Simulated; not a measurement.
# Ba: energies, forces and stress near the listed structure, part 2 of 2

Aim: see how energy, forces, stress and gap of Ba answer to further strains and shifts, swapped elements, distortions that keep the symmetry. Nothing is relaxed unless a step says so.

DFT PBEsol, scalar-relativistic, plane waves, PAW.

## (7) A distortion that keeps the symmetry

Against the listed cell: strain xx, yy, zz, yz, xz, xy = +4.4, +3.3, +6.8, +0.0, +0.0, +0.0 %; atoms moved by 0.06 Å root mean square, at most 0.06 Å.

Contents of input.yaml:

```yaml
crystal:
  lattice:
    - [3.7486624065, -2.5995593649, 0.0]
    - [3.7486624065, 2.5995593649, 0.0]
    - [0.0, 0.0, 7.680837664]
  atoms:
    - { symbol: Ba, position: [0.7586933747, 0.2413066253, 0.25] }
    - { symbol: Ba, position: [0.2413066253, 0.7586933747, 0.75] }
basis:
  ecutwfc: 420
kpoints:
  mp_grid: { grid: [10, 10, 6] }
hamiltonian:
  xc: pbesol
scf:
  occupations: { method: gaussian, width: 0.1 }
output:
  forces: true
  stress: true
  eigenvalues: true
```

The program printed, shortened:

```text
Warning: RAYON_NUM_THREADS=1 ignored (pool sized by the plan → 1); use --threads N
[...]
Pseudopotentials: kind: paw
Pseudopotential: Ba, paw, valence charge 10, recommended cutoff 420 eV (normal), Ba.paw
Functional definition: PBEsol
[...]
Crystal: 2 atoms, lattice volume = 149.698 Å³
Basis set: ecut = 420 eV, 2937 PW (Γ), exchange–correlation on 64×64×108 points (8 copies of the dense FFT grid, shifted against one another)
Bands: 14, of which v1, the nominal top of the filled ones, is band 10 counted from 1 (9 counted from 0)
Symmetry: 8 space group operations
Space group: Cmcm (ITA 63), of the structure as read, at distance tolerance 5.3e-5 Å
k-points: 124 of 600
[...]
SCF iter   1: F=—  HF=-11725.020179 eV  |F-HF|=—  |Δ(HF+E_count)|=         —  Δρ=1.39e-3  dr2=2.12e-3  ethr=1.77e-3  ⟨swp⟩=6.6  Hψ=11784  notcnv=0
[...]
SCF iter   6: F=-11725.021110 eV  HF=-11725.021110 eV  |F-HF|=5.59e-9  |Δ(HF+E_count)|=   2.64e-8  Δρ=2.24e-6  dr2=1.38e-8  ethr=5.00e-10  ⟨swp⟩=5.6  Hψ=8833  notcnv=0
[...]
SCF converged after 6 iterations
Free energy (F): -11725.021110 eV
[...]
E sigma→0 (E₀):  -11725.014751 eV
Entropy (-TS):   -0.012718 eV (-6.359 meV/atom)
Fermi energy:    4.543992 eV
[...]
--- Forces (eV/Å), atoms counted from 1 ---
  atom   1  Ba     0.00000000     0.04840317     0.00000000
  atom   2  Ba    -0.00000000    -0.04840317     0.00000000
[...]
--- Stress (GPa, compression-positive) ---
       -1.433953       0.000000      -0.000000
        0.000000      -1.549731       0.000000
       -0.000000       0.000000      -1.849232
  P = ⅓ Tr σ = -1.6110 GPa (-16.110 kbar)
--- Band table (eV; the first three rows and the last of 124) ---
  k-point 0: bands = ["-24.6372", "-24.6196", "-9.8860", "-9.7037", "-9.6378", "-9.6302", "-9.6257", "-9.6240", "1.8957", "3.6876", "5.2421", "5.3202", "6.0497", "6.1410"]
[...]
```

It took 14 s on 1 thread of an Arm CPU, shared host; peak memory 0.5 GiB.

## (8) One element swapped, cell strained: Ba → Be, first probe

Against the listed cell: Be takes all sites of Ba, and lengths are scaled by 0.668 as a first guess of the size; strain xx, yy, zz, yz, xz, xy = +2.1, +2.1, +2.1, +0.0, +0.0, +0.0 %.

Contents of input.yaml:

```yaml
crystal:
  lattice:
    - [2.4494690671, -1.7164441637, 0.0]
    - [2.4494690671, 1.7164441637, 0.0]
    - [0.0, 0.0, 4.903369361]
  atoms:
    - { symbol: Be, position: [0.74677397, 0.25322603, 0.25] }
    - { symbol: Be, position: [0.25322603, 0.74677397, 0.75] }
basis:
  ecutwfc: 420
kpoints:
  mp_grid: { grid: [6, 6, 4] }
hamiltonian:
  xc: pbesol
scf:
  occupations: { method: gaussian, width: 0.1 }
output:
  forces: true
  stress: true
  eigenvalues: true
```

The program printed, shortened:

```text
[...]
SCF converged after 6 iterations
Free energy (F): -176.927290 eV
[...]
E sigma→0 (E₀):  -176.923689 eV
Entropy (-TS):   -0.007203 eV (-3.602 meV/atom)
Fermi energy:    1.685998 eV
[...]
--- Forces (eV/Å), atoms counted from 1 ---
  atom   1  Be     0.00000000     0.00169335     0.00000000
  atom   2  Be     0.00000000    -0.00169335     0.00000000
[...]
--- Stress (GPa, compression-positive) ---
      -21.709965       0.000000       0.000000
        0.000000     -21.816943       0.000000
        0.000000       0.000000     -19.065724
  P = ⅓ Tr σ = -20.8642 GPa (-208.642 kbar)
--- Band table (eV; the first three rows and the last of 39) ---
  k-point 0: bands = ["-5.0801", "-0.1550", "0.7697", "7.7398", "9.4959", "10.6007"]
[...]
```

Wall time 0.92 s (1 thread of an Arm CPU, shared host); peak memory 0.26 GiB.

## (9) One element swapped, cell strained: Ba → Be

input.yaml, as its differences from that of step 8:

```diff
@@ -11,3 +11,3 @@
 kpoints:
-  mp_grid: { grid: [6, 6, 4] }
+  mp_grid: { grid: [14, 14, 10] }
 hamiltonian:
```

The program printed, shortened:

```text
Warning: RAYON_NUM_THREADS=1 ignored (pool sized by the plan → 1); use --threads N
[...]
Pseudopotentials: kind: paw
Pseudopotential: Be, paw, valence charge 2, recommended cutoff 420 eV (normal), Be.paw
Functional definition: PBEsol
[...]
Crystal: 2 atoms, lattice volume = 41.231 Å³
Basis set: ecut = 420 eV, 789 PW (Γ), exchange–correlation on 40×40×72 points (8 copies of the dense FFT grid, shifted against one another)
Bands: 6, of which v1, the nominal top of the filled ones, is band 2 counted from 1 (1 counted from 0)
Symmetry: 8 space group operations
Space group: Cmcm (ITA 63), of the structure as read, at distance tolerance 3.5e-5 Å
k-points: 342 of 1960
[...]
SCF iter   1: F=—  HF=-176.965112 eV  |F-HF|=—  |Δ(HF+E_count)|=         —  Δρ=1.37e-3  dr2=8.91e-4  ethr=1.77e-3  ⟨swp⟩=5.6  Hψ=18366  notcnv=0
[...]
SCF iter   6: F=-176.964527 eV  HF=-176.964527 eV  |F-HF|=0.00e0  |Δ(HF+E_count)|=  5.60e-11  Δρ=1.55e-8  dr2=5.56e-14  ethr=1.00e-12  ⟨swp⟩=1.0  Hψ=5219  notcnv=0
[...]
SCF converged after 6 iterations
Free energy (F): -176.964527 eV
[...]
E sigma→0 (E₀):  -176.962541 eV
Entropy (-TS):   -0.003972 eV (-1.986 meV/atom)
Fermi energy:    1.561538 eV
[...]
--- Forces (eV/Å), atoms counted from 1 ---
  atom   1  Be     0.00000000     0.00171494     0.00000000
  atom   2  Be     0.00000000    -0.00171494     0.00000000
[...]
--- Stress (GPa, compression-positive) ---
      -20.485063       0.000000       0.000000
        0.000000     -21.306927       0.000000
        0.000000       0.000000     -20.748043
  P = ⅓ Tr σ = -20.8467 GPa (-208.467 kbar)
--- Band table (eV; the first three rows and the last of 342) ---
  k-point 0: bands = ["-5.0800", "-0.1540", "0.7694", "7.7400", "9.4945", "10.6036"]
[...]
```

Wall time 4.8 s (1 thread of an Arm CPU, shared host); peak memory 0.36 GiB.

## (10) A distortion of lower symmetry

Against the listed cell: strain xx, yy, zz, yz, xz, xy = +2.4, +3.5, +3.8, +0.0, +1.0, +0.0 %; atoms moved by 0.10 Å root mean square, at most 0.10 Å.

Contents of input.yaml:

```yaml
crystal:
  lattice:
    - [3.6780840527, -2.6051468923, 0.0359177373]
    - [3.6780840527, 2.6051468923, 0.0359177373]
    - [0.0719004518, 0.0, 7.4622602905]
  atoms:
    - { symbol: Ba, position: [0.7269082956, 0.2730917044, 0.25] }
    - { symbol: Ba, position: [0.2730917044, 0.7269082956, 0.75] }
basis:
  ecutwfc: 420
kpoints:
  mp_grid: { grid: [10, 10, 6] }
hamiltonian:
  xc: pbesol
scf:
  occupations: { method: gaussian, width: 0.1 }
output:
  forces: true
  stress: true
  eigenvalues: true
```

The program printed, shortened:

```text
Warning: RAYON_NUM_THREADS=1 ignored (pool sized by the plan → 1); use --threads N
[...]
Pseudopotentials: kind: paw
Pseudopotential: Ba, paw, valence charge 10, recommended cutoff 420 eV (normal), Ba.paw
Functional definition: PBEsol
[...]
Crystal: 2 atoms, lattice volume = 142.993 Å³
Basis set: ecut = 420 eV, 2813 PW (Γ), exchange–correlation on 64×64×100 points (8 copies of the dense FFT grid, shifted against one another)
Bands: 14, of which v1, the nominal top of the filled ones, is band 10 counted from 1 (9 counted from 0)
Symmetry: 4 space group operations
Space group: C2/c (ITA 15), of the structure as read, at distance tolerance 5.2e-5 Å
k-points: 172 of 600
[...]
SCF iter   1: F=—  HF=-11725.071601 eV  |F-HF|=—  |Δ(HF+E_count)|=         —  Δρ=1.40e-3  dr2=2.09e-3  ethr=1.77e-3  ⟨swp⟩=6.6  Hψ=16247  notcnv=0
[...]
SCF iter   6: F=-11725.072205 eV  HF=-11725.072205 eV  |F-HF|=1.88e-9  |Δ(HF+E_count)|=   4.27e-8  Δρ=1.67e-6  dr2=6.82e-9  ethr=4.34e-10  ⟨swp⟩=4.1  Hψ=12673  notcnv=0
[...]
SCF converged after 6 iterations
Free energy (F): -11725.072205 eV
[...]
E sigma→0 (E₀):  -11725.066008 eV
Entropy (-TS):   -0.012393 eV (-6.197 meV/atom)
Fermi energy:    4.831493 eV
[...]
--- Forces (eV/Å), atoms counted from 1 ---
  atom   1  Ba     0.00000000    -0.14051431     0.00000000
  atom   2  Ba     0.00000000     0.14051431    -0.00000000
[...]
--- Stress (GPa, compression-positive) ---
       -1.314583       0.000000      -0.026427
        0.000000      -1.441746      -0.000000
       -0.026427      -0.000000      -1.481047
  P = ⅓ Tr σ = -1.4125 GPa (-14.125 kbar)
--- Band table (eV; the first three rows and the last of 172) ---
  k-point 0: bands = ["-24.2562", "-24.2317", "-9.5449", "-9.3283", "-9.2365", "-9.2356", "-9.2331", "-9.2325", "2.1577", "4.0010", "5.5456", "5.7033", "6.4309", "6.4616"]
[...]
```

Wall time 19 s (1 thread of an Arm CPU, shared host); peak memory 0.56 GiB.

Sizes of the forces (eV/Å): Ba1 0.14, Ba2 0.14.

## (11) All points side by side

This closing draws on all 2 parts.

```
step                                                case  energy (meV/atom)  pressure (GPa)  largest force (eV/Å)  gap on the mesh (eV)
   2                     a change within the space group               +0.0            -0.9                  0.25                  0.00
   3                     a change within the space group              -53.7            -0.3                  0.06                  0.00
   4                a distortion that keeps the symmetry               +8.2            -0.9                  0.30                  0.00
   6  substitution of an element, cell strained: Ba → Ca                n/a            -2.8                  0.02                  0.00
   7                a distortion that keeps the symmetry              +45.7            -1.6                  0.05                  0.00
   9         one element swapped, cell strained: Ba → Be                n/a           -20.8                  0.00                  0.00
  10                      a distortion of lower symmetry              +20.0            -1.4                  0.14                  0.00
```

Energies are counted from step 2, with the smearing taken to zero. Other atoms or functionals have another zero of energy (n/a). A gap of 0.00 means none on the mesh at this level.

What this shows: Among the distorted cells of the listed formula and level the largest force, 0.30 eV/Å, comes in step 4, shared by 2 atoms. The pressure is -0.3 GPa in the smallest cell and -1.6 GPa in the largest; between them shape and moved atoms count too. The distorted cells of the listed formula and level show no gap on the mesh.
